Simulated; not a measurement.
# RbZrBr2: from a guess to a relaxed structure, part 2 of 2

The task: take a trial cell of RbZrBr2 to zero force and stress.

DFT PBE, scalar-relativistic, plane waves, PAW. The steps go on from the part before.

### Step 4. Final relaxation

The end of the coarse run is made exact in the group found at a tolerance of 0.06 Å and reduced to its primitive cell.

Contents of input.yaml:

```yaml
crystal:
  lattice:
    - [3.5370919788, 0.0, 0.0]
    - [0.0, 3.5370919788, 0.0]
    - [0.0, 0.0, 8.9041293606]
  atoms:
    - { symbol: Rb, position: [0.0, 0.0, 0.5] }
    - { symbol: Zr, position: [0.0, 0.0, 0.0] }
    - { symbol: Br, position: [0.5, 0.5, 0.183344877] }
    - { symbol: Br, position: [0.5, 0.5, 0.816655123] }
basis:
  ecutwfc: 420
kpoints:
  mp_grid: { grid: [14, 14, 6] }
hamiltonian:
  xc: pbe
scf:
  occupations: { method: gaussian, width: 0.1 }
output:
  forces: true
  stress: true
  eigenvalues: true
  write_density: true
  write_potential: true
  elf: true
  volumetric_format: npy
relax:
  adjacent_minimum: "off"
  f_tol: 0.01
  max_steps: 80
  cell: { stress_tol: 0.05 }
```

Started as:

```console
$ dft run input.yaml --threads 1 --pin off --max-ram 2048MiB --backend cpu --events-out ev --progress --plain --runs-dir out
```

Output:

```text
Warning: RAYON_NUM_THREADS=1 ignored (pool sized by the plan → 1); use --threads N
Engine: dft, x86_64-unknown-linux-gnu
Pseudopotentials: kind: paw
Pseudopotential: Rb, paw, valence charge 9, recommended cutoff 420 eV (normal), Rb.paw
Pseudopotential: Zr, paw, valence charge 12, recommended cutoff 420 eV (normal), Zr.paw
Pseudopotential: Br, paw, valence charge 7, recommended cutoff 420 eV (normal), Br.paw
Functional definition: PBE
  parameter kappa = 0.804
  parameter beta = 0.06672455060314922
  exchange = pbe_x(kappa = kappa, mu = beta*pi^2/3)
  correlation = pbe_c(beta = beta)
Crystal: 4 atoms, lattice volume = 111.400 Å³
Basis set: ecut = 420 eV, 2153 PW (Γ), exchange–correlation on 48×48×120 points (8 copies of the dense FFT grid, shifted against one another)
Bands: 22, of which v1, the nominal top of the filled ones, is band 18 counted from 1 (17 counted from 0)
Symmetry: 16 space group operations
Space group: P4/mmm (ITA 123), of the structure as read, at distance tolerance 4.8e-5 Å
k-points: 144 of 1176
Non-local potential: Rb, projectors of the file, l = 0: 3, l = 1: 2, l = 2: 2
Non-local potential: Zr, projectors of the file, l = 0: 3, l = 1: 2, l = 2: 2, l = 3: 2
Non-local potential: Br, projectors of the file, l = 0: 2, l = 1: 2, l = 2: 2
PAW form: soft (Blöchl's): semilocal exchange-correlation on the pseudo side does not see the compensation charge
PAW one-centre angular grid: Rb, 110 points (default); XC on 64 Gauss nodes
PAW one-centre angular grid: Zr, 590 points (default); XC on 64 Gauss nodes
PAW one-centre angular grid: Br, 110 points (default); XC on 64 Gauss nodes
Initial density: superposition of atomic densities (neutral atoms: chi_scale 0, normalization atom), corrected by the library's trained network
Initial wavefunctions: pseudopotential atomic-orbital guess
Functional: x = pbe(κ = 0.804, μ = 0.2195149727645171), c = pbe(β = 0.06672455060314922)
SCF iter   1: F=—  HF=-13020.226874 eV  |F-HF|=—  |Δ(HF+E_count)|=         —  Δρ=5.87e-3  dr2=6.77e-2  ethr=1.77e-3  ⟨swp⟩=6.4  Hψ=16545  notcnv=0
preconditioner: auto → Kerker (q_TF=auto, 2.250 Å⁻¹)  [metal: Δε(μ)=0.021 eV  Ē_g=8.586 eV  σ=0.100 eV  W_gap=0.12  n_scr=18 (ndim 8)  ℏωp=16.1 eV  f_vac=0.000  D(μ)=2.04/eV (n_scr^D=8)]
SCF iter   2: F=—  HF=-13020.226038 eV  |F-HF|=—  |Δ(HF+E_count)|=   8.36e-4  Δρ=3.58e-3  dr2=2.69e-2  ethr=1.93e-4  ⟨swp⟩=1.3  Hψ=4403  notcnv=0
SCF iter   3: F=—  HF=-13020.225490 eV  |F-HF|=—  |Δ(HF+E_count)|=   5.48e-4  Δρ=6.04e-4  dr2=1.46e-3  ethr=7.68e-5  ⟨swp⟩=1.8  Hψ=3571  notcnv=0
SCF iter   4: F=—  HF=-13020.225417 eV  |F-HF|=—  |Δ(HF+E_count)|=   7.23e-5  Δρ=2.30e-4  dr2=1.21e-4  ethr=4.17e-6  ⟨swp⟩=2.2  Hψ=4343  notcnv=0
SCF iter   5: F=—  HF=-13020.225410 eV  |F-HF|=—  |Δ(HF+E_count)|=   7.03e-6  Δρ=5.50e-5  dr2=5.18e-6  ethr=3.47e-7  ⟨swp⟩=2.3  Hψ=4604  notcnv=0
SCF iter   6: F=—  HF=-13020.225441 eV  |F-HF|=—  |Δ(HF+E_count)|=   3.02e-5  Δρ=1.64e-5  dr2=8.65e-7  ethr=1.48e-8  ⟨swp⟩=2.2  Hψ=4963  notcnv=0  defer=1
SCF iter   7: F=-13020.225441 eV  HF=-13020.225441 eV  |F-HF|=3.63e-9  |Δ(HF+E_count)|=   1.70e-7  Δρ=4.94e-6  dr2=5.63e-8  ethr=2.86e-10  ⟨swp⟩=9.3  Hψ=27400  notcnv=0
SCF 1 converged in 7 iterations: F = -13020.225441 eV  dr2 = 5.63e-8
relax step   1: F+E_penalty+E_count = -13020.22544079 eV  Δ(F+E_penalty+E_count) = +0.000e0 eV  max|allowed force component| = 5.116e-2 eV/Å  Δτ_max = 0.0000 Å  P = -0.390 GPa  Ω = 111.400 Å³  (7 SCF iters, dr2 threshold 1.00e-7 eV, accepted)
Crystal: 4 atoms, lattice volume = 110.251 Å³
Basis set: ecut = 420 eV, 2145 PW (Γ), exchange–correlation on 48×48×120 points (8 copies of the dense FFT grid, shifted against one another)
Initial density: handed on by an earlier stage of this run
Initial wavefunctions: those handed on with the density
iter 1 solved again at ethr=3.68e-5 eV; its pass at ethr=3.10e-3 eV (dr2=1.29e-2 eV) is discarded
SCF iter   1: F=—  HF=-13020.229860 eV  |F-HF|=—  |Δ(HF+E_count)|=         —  Δρ=1.33e-3  dr2=1.28e-2  ethr=3.68e-5  ⟨swp⟩=2.0  Hψ=15298  notcnv=0
preconditioner: auto → Kerker (q_TF=auto, 2.253 Å⁻¹)  [metal: Δε(μ)=0.016 eV  Ē_g=8.578 eV  σ=0.100 eV  W_gap=0.09  n_scr=18 (ndim 8)  ℏωp=16.2 eV  f_vac=0.000  D(μ)=2.08/eV (n_scr^D=8)]
SCF iter   2: F=—  HF=-13020.228626 eV  |F-HF|=—  |Δ(HF+E_count)|=   1.23e-3  Δρ=5.96e-4  dr2=2.65e-3  ethr=3.65e-5  ⟨swp⟩=1.3  Hψ=3214  notcnv=0
SCF iter   3: F=—  HF=-13020.228278 eV  |F-HF|=—  |Δ(HF+E_count)|=   3.48e-4  Δρ=1.81e-4  dr2=1.64e-4  ethr=7.56e-6  ⟨swp⟩=1.9  Hψ=3600  notcnv=0
SCF iter   4: F=—  HF=-13020.228272 eV  |F-HF|=—  |Δ(HF+E_count)|=   5.61e-6  Δρ=5.92e-5  dr2=8.78e-6  ethr=4.69e-7  ⟨swp⟩=2.0  Hψ=4315  notcnv=0
SCF iter   5: F=—  HF=-13020.228273 eV  |F-HF|=—  |Δ(HF+E_count)|=   1.00e-6  Δρ=1.82e-5  dr2=9.90e-7  ethr=2.51e-8  ⟨swp⟩=2.2  Hψ=4825  notcnv=0
SCF iter   6: F=-13020.228274 eV  HF=-13020.228274 eV  |F-HF|=6.75e-8  |Δ(HF+E_count)|=   2.48e-7  Δρ=5.25e-6  dr2=1.25e-7  ethr=1.13e-9  ⟨swp⟩=11.6  Hψ=26726  notcnv=0
SCF 2 converged in 6 iterations: F = -13020.228274 eV  dr2 = 1.25e-7
relax step   2: F+E_penalty+E_count = -13020.22827358 eV  Δ(F+E_penalty+E_count) = -2.833e-3 eV  max|allowed force component| = 4.600e-3 eV/Å  Δτ_max = 0.0143 Å  P = -0.180 GPa  Ω = 110.251 Å³  energy of the carried Pulay correction = +7.885e-5 eV  (6 SCF iters, dr2 threshold 3.95e-7 eV, accepted)
Crystal: 4 atoms, lattice volume = 109.061 Å³
Basis set: ecut = 420 eV, 2105 PW (Γ), exchange–correlation on 48×48×120 points (8 copies of the dense FFT grid, shifted against one another)
iter 1 solved again at ethr=4.37e-5 eV; its pass at ethr=3.10e-3 eV (dr2=1.53e-2 eV) is discarded
SCF iter   1: F=—  HF=-13020.232316 eV  |F-HF|=—  |Δ(HF+E_count)|=         —  Δρ=1.46e-3  dr2=1.55e-2  ethr=4.37e-5  ⟨swp⟩=2.0  Hψ=17040  notcnv=0
preconditioner: auto → Kerker (q_TF=auto, 2.257 Å⁻¹)  [metal: Δε(μ)=0.015 eV  Ē_g=8.598 eV  σ=0.100 eV  W_gap=0.09  n_scr=18 (ndim 8)  ℏωp=16.3 eV  f_vac=0.000  D(μ)=2.09/eV (n_scr^D=8)]
SCF iter   2: F=—  HF=-13020.231015 eV  |F-HF|=—  |Δ(HF+E_count)|=   1.30e-3  Δρ=5.70e-4  dr2=2.74e-3  ethr=4.37e-5  ⟨swp⟩=1.5  Hψ=3237  notcnv=0
SCF iter   3: F=—  HF=-13020.230667 eV  |F-HF|=—  |Δ(HF+E_count)|=   3.48e-4  Δρ=2.00e-4  dr2=4.33e-4  ethr=7.83e-6  ⟨swp⟩=2.0  Hψ=3851  notcnv=0
SCF iter   4: F=—  HF=-13020.230612 eV  |F-HF|=—  |Δ(HF+E_count)|=   5.55e-5  Δρ=9.44e-5  dr2=2.28e-5  ethr=1.24e-6  ⟨swp⟩=2.0  Hψ=3900  notcnv=0
SCF iter   5: F=—  HF=-13020.230614 eV  |F-HF|=—  |Δ(HF+E_count)|=   2.23e-6  Δρ=3.80e-5  dr2=2.23e-6  ethr=6.52e-8  ⟨swp⟩=2.1  Hψ=5505  notcnv=0
SCF iter   6: F=-13020.230614 eV  HF=-13020.230614 eV  |F-HF|=1.49e-7  |Δ(HF+E_count)|=   2.00e-8  Δρ=1.43e-5  dr2=3.23e-7  ethr=1.14e-9  ⟨swp⟩=12.3  Hψ=27407  notcnv=0
SCF 3 converged in 6 iterations: F = -13020.230614 eV  dr2 = 3.23e-7
relax step   3: F+E_penalty+E_count = -13020.23061371 eV  Δ(F+E_penalty+E_count) = -2.340e-3 eV  max|allowed force component| = 1.223e-2 eV/Å  Δτ_max = 0.0135 Å  P = +0.029 GPa  Ω = 109.061 Å³  energy of the carried Pulay correction = +1.613e-4 eV  (6 SCF iters, dr2 threshold 4.00e-7 eV, accepted)
Crystal: 4 atoms, lattice volume = 108.873 Å³
Basis set: ecut = 420 eV, 2121 PW (Γ), exchange–correlation on 48×48×120 points (8 copies of the dense FFT grid, shifted against one another)
iter 1 solved again at ethr=2.64e-5 eV; its pass at ethr=3.10e-3 eV (dr2=9.26e-3 eV) is discarded
SCF iter   1: F=—  HF=-13020.232651 eV  |F-HF|=—  |Δ(HF+E_count)|=         —  Δρ=1.02e-3  dr2=9.32e-3  ethr=2.64e-5  ⟨swp⟩=2.2  Hψ=16495  notcnv=0
preconditioner: auto → Kerker (q_TF=auto, 2.258 Å⁻¹)  [metal: Δε(μ)=0.022 eV  Ē_g=8.607 eV  σ=0.100 eV  W_gap=0.12  n_scr=18 (ndim 8)  ℏωp=16.3 eV  f_vac=0.000  D(μ)=2.09/eV (n_scr^D=8)]
SCF iter   2: F=—  HF=-13020.232004 eV  |F-HF|=—  |Δ(HF+E_count)|=   6.47e-4  Δρ=4.46e-4  dr2=2.26e-3  ethr=2.64e-5  ⟨swp⟩=1.2  Hψ=3192  notcnv=0
SCF iter   3: F=—  HF=-13020.231696 eV  |F-HF|=—  |Δ(HF+E_count)|=   3.08e-4  Δρ=1.89e-4  dr2=4.88e-4  ethr=6.45e-6  ⟨swp⟩=2.0  Hψ=4006  notcnv=0
SCF iter   4: F=—  HF=-13020.231617 eV  |F-HF|=—  |Δ(HF+E_count)|=   7.87e-5  Δρ=1.02e-4  dr2=2.40e-5  ethr=1.39e-6  ⟨swp⟩=2.0  Hψ=4445  notcnv=0
SCF iter   5: F=—  HF=-13020.231621 eV  |F-HF|=—  |Δ(HF+E_count)|=   4.38e-6  Δρ=3.52e-5  dr2=2.10e-6  ethr=6.85e-8  ⟨swp⟩=2.1  Hψ=5115  notcnv=0
SCF iter   6: F=—  HF=-13020.231621 eV  |F-HF|=—  |Δ(HF+E_count)|=   1.76e-8  Δρ=1.15e-5  dr2=2.64e-7  ethr=5.99e-9  ⟨swp⟩=2.2  Hψ=4653  notcnv=0
SCF iter   7: F=-13020.231621 eV  HF=-13020.231621 eV  |F-HF|=4.39e-9  |Δ(HF+E_count)|=   1.77e-9  Δρ=3.80e-6  dr2=2.13e-8  ethr=3.72e-10  ⟨swp⟩=10.1  Hψ=23927  notcnv=0
SCF 4 converged in 7 iterations: F = -13020.231621 eV  dr2 = 2.13e-8
relax step   4: F+E_penalty+E_count = -13020.23162146 eV  Δ(F+E_penalty+E_count) = -1.008e-3 eV  max|allowed force component| = 1.314e-2 eV/Å  Δτ_max = 0.0114 Å  P = -0.061 GPa  Ω = 108.873 Å³  energy of the carried Pulay correction = +1.745e-4 eV  (7 SCF iters, dr2 threshold 1.30e-7 eV, accepted)
Crystal: 4 atoms, lattice volume = 108.226 Å³
iter 1 solved again at ethr=3.43e-5 eV; its pass at ethr=3.10e-3 eV (dr2=1.20e-2 eV) is discarded
SCF iter   1: F=—  HF=-13020.233861 eV  |F-HF|=—  |Δ(HF+E_count)|=         —  Δρ=1.31e-3  dr2=1.23e-2  ethr=3.43e-5  ⟨swp⟩=1.8  Hψ=17527  notcnv=0
preconditioner: auto → Kerker (q_TF=auto, 2.260 Å⁻¹)  [metal: Δε(μ)=0.014 eV  Ē_g=8.604 eV  σ=0.100 eV  W_gap=0.08  n_scr=18 (ndim 8)  ℏωp=16.4 eV  f_vac=0.000  D(μ)=2.09/eV (n_scr^D=8)]
SCF iter   2: F=—  HF=-13020.232921 eV  |F-HF|=—  |Δ(HF+E_count)|=   9.39e-4  Δρ=5.73e-4  dr2=2.77e-3  ethr=3.43e-5  ⟨swp⟩=1.5  Hψ=3303  notcnv=0
SCF iter   3: F=—  HF=-13020.232602 eV  |F-HF|=—  |Δ(HF+E_count)|=   3.20e-4  Δρ=2.13e-4  dr2=4.75e-4  ethr=7.91e-6  ⟨swp⟩=1.8  Hψ=3531  notcnv=0
SCF iter   4: F=—  HF=-13020.232523 eV  |F-HF|=—  |Δ(HF+E_count)|=   7.86e-5  Δρ=9.70e-5  dr2=2.75e-5  ethr=1.36e-6  ⟨swp⟩=2.0  Hψ=4124  notcnv=0
SCF iter   5: F=—  HF=-13020.232530 eV  |F-HF|=—  |Δ(HF+E_count)|=   7.33e-6  Δρ=3.37e-5  dr2=1.35e-6  ethr=7.85e-8  ⟨swp⟩=2.1  Hψ=4760  notcnv=0
SCF iter   6: F=-13020.232530 eV  HF=-13020.232530 eV  |F-HF|=2.10e-9  |Δ(HF+E_count)|=   8.78e-8  Δρ=1.06e-5  dr2=1.45e-7  ethr=5.32e-10  ⟨swp⟩=12.2  Hψ=27819  notcnv=0
SCF 5 converged in 6 iterations: F = -13020.232530 eV  dr2 = 1.45e-7
relax step   5: F+E_penalty+E_count = -13020.23253038 eV  Δ(F+E_penalty+E_count) = -9.089e-4 eV  max|allowed force component| = 1.327e-3 eV/Å  Δτ_max = 0.0110 Å  P = -0.003 GPa  Ω = 108.226 Å³  energy of the carried Pulay correction = +2.197e-4 eV  (6 SCF iters, dr2 threshold 1.86e-7 eV, accepted)
Crystal: 4 atoms, lattice volume = 108.075 Å³
iter 1 solved again at ethr=3.14e-6 eV; its pass at ethr=3.10e-3 eV (dr2=1.10e-3 eV) is discarded
SCF iter   1: F=—  HF=-13020.232679 eV  |F-HF|=—  |Δ(HF+E_count)|=         —  Δρ=3.76e-4  dr2=1.10e-3  ethr=3.14e-6  ⟨swp⟩=2.8  Hψ=16794  notcnv=0
preconditioner: auto → Kerker (q_TF=auto, 2.261 Å⁻¹)  [metal: Δε(μ)=0.006 eV  Ē_g=8.626 eV  σ=0.100 eV  W_gap=0.03  n_scr=18 (ndim 8)  ℏωp=16.4 eV  f_vac=0.000  D(μ)=2.10/eV (n_scr^D=8)]
SCF iter   2: F=—  HF=-13020.232598 eV  |F-HF|=—  |Δ(HF+E_count)|=   8.11e-5  Δρ=1.59e-4  dr2=2.43e-4  ethr=3.14e-6  ⟨swp⟩=1.3  Hψ=3229  notcnv=0
SCF iter   3: F=—  HF=-13020.232567 eV  |F-HF|=—  |Δ(HF+E_count)|=   3.14e-5  Δρ=6.35e-5  dr2=4.86e-5  ethr=6.94e-7  ⟨swp⟩=1.9  Hψ=3865  notcnv=0
SCF iter   4: F=—  HF=-13020.232579 eV  |F-HF|=—  |Δ(HF+E_count)|=   1.21e-5  Δρ=3.36e-5  dr2=2.78e-6  ethr=1.39e-7  ⟨swp⟩=1.9  Hψ=3826  notcnv=0
SCF iter   5: F=—  HF=-13020.232575 eV  |F-HF|=—  |Δ(HF+E_count)|=   3.57e-6  Δρ=1.24e-5  dr2=1.72e-7  ethr=7.93e-9  ⟨swp⟩=2.0  Hψ=5607  notcnv=0
SCF iter   6: F=—  HF=-13020.232575 eV  |F-HF|=—  |Δ(HF+E_count)|=   3.13e-9  Δρ=3.92e-6  dr2=2.25e-8  ethr=4.92e-10  ⟨swp⟩=2.7  Hψ=5192  notcnv=0
SCF iter   7: F=—  HF=-13020.232575 eV  |F-HF|=—  |Δ(HF+E_count)|=  9.91e-10  Δρ=9.76e-7  dr2=1.94e-9  ethr=6.43e-11  ⟨swp⟩=2.9  Hψ=5630  notcnv=0
SCF iter   8: F=—  HF=-13020.232575 eV  |F-HF|=—  |Δ(HF+E_count)|=  4.35e-10  Δρ=2.88e-7  dr2=1.55e-10  ethr=5.54e-12  ⟨swp⟩=2.2  Hψ=4926  notcnv=0
SCF iter   9: F=-13020.232575 eV  HF=-13020.232575 eV  |F-HF|=3.64e-12  |Δ(HF+E_count)|=  2.55e-11  Δρ=6.64e-8  dr2=6.78e-12  ethr=1.00e-12  ⟨swp⟩=7.0  Hψ=16349  notcnv=0
SCF 6 converged in 9 iterations: F = -13020.232575 eV  dr2 = 6.78e-12
relax step   6: F+E_penalty+E_count = -13020.23257523 eV  Δ(F+E_penalty+E_count) = -4.485e-5 eV  max|allowed force component| = 5.161e-4 eV/Å  Δτ_max = 0.0035 Å  P = +0.001 GPa  Ω = 108.075 Å³  energy of the carried Pulay correction = +2.304e-4 eV  (9 SCF iters, accepted)
Initial wavefunctions: pseudopotential atomic-orbital guess (no wavefunctions were taken with the density)
iter 1 solved again at ethr=3.57e-7 eV; its pass at ethr=3.10e-3 eV (dr2=1.25e-4 eV) is discarded
SCF iter   1: F=—  HF=-13020.232331 eV  |F-HF|=—  |Δ(HF+E_count)|=         —  Δρ=2.24e-5  dr2=6.93e-8  ethr=3.57e-7  ⟨swp⟩=3.8  Hψ=27083  notcnv=0
eigensolver tolerance schedule: the retry pair's looser diagonalisation over-reported the residual by 1802.37 of it (diagonalisation noise at 0.26 of the residual, at the tolerance the schedule requests for it); recorded, not acted on — ethr = c·dr2/N_el stays at c = 1.0e-1
preconditioner: auto → Kerker (q_TF=auto, 2.261 Å⁻¹)  [metal: Δε(μ)=0.018 eV  Ē_g=8.632 eV  σ=0.100 eV  W_gap=0.10  n_scr=18 (ndim 8)  ℏωp=16.4 eV  f_vac=0.000  D(μ)=2.09/eV (n_scr^D=8)]
SCF iter   2: F=—  HF=-13020.232349 eV  |F-HF|=—  |Δ(HF+E_count)|=   1.88e-5  Δρ=1.19e-5  dr2=1.90e-8  ethr=1.98e-10  ⟨swp⟩=3.1  Hψ=7330  notcnv=0
SCF iter   3: F=—  HF=-13020.232349 eV  |F-HF|=—  |Δ(HF+E_count)|=   7.70e-8  Δρ=1.36e-6  dr2=1.16e-9  ethr=5.44e-11  ⟨swp⟩=2.0  Hψ=5280  notcnv=0
SCF iter   4: F=—  HF=-13020.232349 eV  |F-HF|=—  |Δ(HF+E_count)|=  6.55e-10  Δρ=3.40e-7  dr2=7.26e-11  ethr=3.31e-12  ⟨swp⟩=2.6  Hψ=5084  notcnv=0
SCF iter   5: F=-13020.232349 eV  HF=-13020.232349 eV  |F-HF|=0.00e0  |Δ(HF+E_count)|=  3.09e-11  Δρ=6.96e-8  dr2=3.43e-12  ethr=1.00e-12  ⟨swp⟩=7.1  Hψ=16958  notcnv=0
SCF 7 converged in 5 iterations: F = -13020.232349 eV  dr2 = 3.43e-12
relax step   7: F+E_penalty+E_count = -13020.23234946 eV  Δ(F+E_penalty+E_count) = +2.258e-4 eV  max|allowed force component| = 5.085e-4 eV/Å  Δτ_max = 0.0000 Å  P = +0.002 GPa  Ω = 108.075 Å³  stress off target by 2.98e-3 GPa  SCF on the basis re-selected at this cell (its energy is not comparable with the rows above)  (5 SCF iters)
basis re-selected at this cell: Δ(F+E_penalty+E_count) = +2.258e-4 eV, ΔP = +0.001 GPa vs the last step (what re-selecting the basis moved, of the pressure what is left beyond the Pulay correction that the steps carried, after the strain that the cell walked since its last selection, with what the two solves' SCF thresholds leave and, on support functions, any second-order correction that the steps lacked; it is no measure of the basis error at this ecutwfc). This SCF's stress stands 2.98e-3 GPa from its target on what of the cell is left free (relax.cell.stress_tol is 5.00e-2 GPa) and its largest allowed force component is 5.09e-4 eV/Å (relax.f_tol is 1.00e-2 eV/Å): within both
SCF converged after 5 iterations
Free energy (F): -13020.232349 eV
Harris-Foulkes:  -13020.232349 eV  (|F-HF|=0.00e0)
Internal energy: -13020.221887 eV  (E = F + TS)
E sigma→0 (E₀):  -13020.227118 eV
Entropy (-TS):   -0.010462 eV (-2.616 meV/atom)
Fermi energy:    10.358418 eV
--- Per-component energies (eV) ---
  E_band       = -200.920381
  E_kinetic    = 793.460170
  E_local      = -1894.398960  (includes V_loc(G=0)·N_el)
  E_nonlocal   = 395.589847
  E_hartree    = 590.609926
  E_xc         = -821.429549
  E_vxc        = -535.651773  (∫ρ·V_xc dr)
  E_paw        = -10066.043720  (= ΣΔE_a)
  E_vpaw       = -141.139507  (= ΣTr[D̂ρ^β])
  E_aug_tail   = 0.000023  (compensation charges beyond the density's cutoff)
  E_ewald      = -2018.009623
  E_smearing   = -0.010462  (= −TS)
  E_closure    = 0.000000  (closes the sum)
  Σ components = -13020.232349   (vs F -13020.232349, Δ=0.00e0)
--- Forces (eV/Å), atoms counted from 1 ---
  atom   1  Rb    -0.00000000    -0.00000000     0.00000000
  atom   2  Zr     0.00000000    -0.00000000     0.00000000
  atom   3  Br     0.00000000     0.00000000     0.00050851
  atom   4  Br     0.00000000     0.00000000    -0.00050851
  max |Σ_I F_I| component: 5.32e-30 eV/Å
--- Stress (GPa, compression-positive) ---
        0.001701       0.000000       0.000000
        0.000000       0.001701       0.000000
        0.000000       0.000000       0.002983
  P = ⅓ Tr σ = 0.0021 GPa (0.021 kbar)
--- Band table (eV; the first three rows and the last of 144) ---
  k-point 0: bands = ["-39.9658", "-19.5133", "-18.0225", "-17.9277", "-17.9277", "-8.0737", "-7.6107", "-3.5222", "-3.1414", "-3.1414", "2.3159", "5.0405", "5.3043", "5.3043", "5.4699", "5.4699", "7.8711", "8.8409", "9.6197", "11.5449", "11.6796", "11.9631"]
  k-point 1: bands = ["-39.9658", "-19.5133", "-18.0225", "-17.9277", "-17.9277", "-8.0805", "-7.6018", "-3.5292", "-3.1414", "-3.1414", "2.3719", "4.9100", "5.3095", "5.3095", "5.4645", "5.4645", "7.8717", "9.0380", "9.6791", "11.5450", "11.5488", "11.9434"]
  k-point 2: bands = ["-39.9658", "-19.5133", "-18.0224", "-17.9277", "-17.9277", "-8.0933", "-7.5848", "-3.5432", "-3.1414", "-3.1414", "2.4966", "4.6529", "5.3211", "5.3211", "5.4525", "5.4525", "7.8730", "9.4517", "9.8499", "11.2455", "11.5450", "11.9057"]
  k-point 143: bands = ["-39.9369", "-19.3029", "-18.1176", "-18.1176", "-17.9559", "-7.3503", "-6.9505", "-4.0526", "-4.0526", "-3.2744", "3.0576", "3.0576", "3.2530", "3.2530", "3.2929", "5.3713", "9.4813", "10.9761", "11.5666", "11.6286", "11.6286", "11.8767"]
--- Relaxed structure (6 steps of the walk, 6 accepted, 1 SCFs on fresh bases) ---
  F+E_penalty+E_count = -13020.23234946 eV   max|allowed force component| = 5.085e-4 eV/Å   (the final SCF, on the basis selected at the relaxed cell)
  cell:  # Å, volume = 108.0752 Å³
    - [3.5321999668942845, -7.078840400022475e-35, 0.0]
    - [-7.078840400022475e-35, 3.5321999668942845, 0.0]
    - [0.0, 0.0, 8.662345149096886]
  atoms:
    - { symbol: Rb, position: [-1.4170702774901314e-35, 2.5589683716402466e-37, 0.49999999999999994] }
    - { symbol: Zr, position: [2.677279117134263e-35, 1.8943012621232995e-37, 0.0] }
    - { symbol: Br, position: [0.49999999999999994, 0.49999999999999994, 0.18937357044146808] }
    - { symbol: Br, position: [0.49999999999999994, 0.49999999999999994, 0.8106264295585319] }
```

It took 5.9 min on 1 thread of AMD EPYC, shared host; peak memory 0.64 GiB.

The steps of the relaxation:

```
step  energy from step 1 (eV/cell)  largest force component (eV/Å)  pressure (GPa)  volume (Å³)
   1                        0.0000                          0.0512           -0.39       111.40
   2                       -0.0028                          0.0046           -0.18       110.25
   3                       -0.0052                          0.0122            0.03       109.06
   4                       -0.0062                          0.0131           -0.06       108.87
   5                       -0.0071                          0.0013            0.00       108.23
   6                       -0.0071                          0.0005            0.00       108.08
   7                       -0.0069                          0.0005            0.00       108.08
```

Step 1 is the start. Step 7 repeats the geometry before it on a plane-wave basis chosen anew for that cell, so its energy need not be comparable with the rows above.

|  | before | after | change |
| --- | --- | --- | --- |
| a (Å) | 3.537 | 3.532 | -0.1 % |
| b (Å) | 3.537 | 3.532 | -0.1 % |
| c (Å) | 8.904 | 8.662 | -2.7 % |
| volume (Å³/atom) | 27.85 | 27.02 | -3.0 % |
| shortest distance (Å) | 2.987 | 2.988 | 0.0 % |
| space group (0.01 Å) | P4/mmm | P4/mmm | same |

The run keeps the 16 symmetry operations of the start, so it could not have lowered the symmetry.

Density in a lattice plane of the grid's cell (edges 3.53 and 8.66 Å, at 0.000 of the third edge), which holds Rb and Zr.

Ten even steps from '0' (0.03 e/Å³) to '9' (4.04 e/Å³):
```
9830000038
3200000002
0000000000
0000000000
0000000000
0000000000
0000000000
2100000001
5420000024
2431000134
5420000024
2100000001
0000000000
0000000000
0000000000
0000000000
0000000000
3200000002
9830000038
6961000169
```
Columns run along the first of these edges and rows up along the second, over one cell in 10 and 20 even steps from the bottom left corner. Atoms in the plane (fractional): Rb at (1.00, 0.50), Zr at (0.00, 0.00).

ELF in the same plane.

Values, 12 rows by 6 columns:
```
0.87 0.47 0.09 0.21 0.09 0.47
0.53 0.20 0.08 0.08 0.08 0.20
0.21 0.12 0.06 0.05 0.06 0.12
0.18 0.07 0.02 0.03 0.02 0.07
0.86 0.85 0.27 0.02 0.27 0.85
0.00 0.82 0.64 0.04 0.64 0.82
0.86 0.85 0.27 0.02 0.27 0.85
0.18 0.07 0.02 0.03 0.02 0.07
0.21 0.12 0.06 0.05 0.06 0.12
0.53 0.20 0.08 0.08 0.08 0.20
0.87 0.47 0.09 0.21 0.09 0.47
0.00 0.86 0.46 0.54 0.46 0.86
```
Columns run along the first of these edges and rows up along the second, over one cell in 6 and 12 even steps from the bottom left corner. Atoms in the plane (fractional): Rb at (1.00, 0.50), Zr at (0.00, 0.00).

Both are smooth fields of the valence electrons: close to the nuclei they are not physical.

Maxima of ELF outside the ion cores: 0.89 beside Br, off the lines to its neighbours, 1.0 Å from Br; 0.88 in the shell around Br, 0.9 Å from Br; 0.54 between the atoms, 1.8 Å from Zr.

### Step 5. Results

What follows sums up all 2 parts. Changes of volume or cell count from the first structure of part 1.

| quantity | value |
| --- | --- |
| symmetry at the end (tolerance 0.05 Å) | space group P4/mmm (No. 123) |
| conventional cell | a = 3.532 Å, b = 3.532 Å, c = 8.662 Å, α = 90.00°, β = 90.00°, γ = 90.00° |
| volume | 27.02 Å³/atom |
| energy over the elements | -0.67 eV/atom |
| gap on the mesh | none (metal) |

**Reading.** The space group P4/mmm (No. 123) is kept, and the volume per atom grows by 33.7 % from the first guess. It lies below the elements, which doesn't yet make it stable: competing phases were not computed in this session. No finished test with a distortion of lower symmetry is shown, so the end may be a saddle point. Spin polarisation is off in the runs that give these values; a magnetic solution could lie lower.
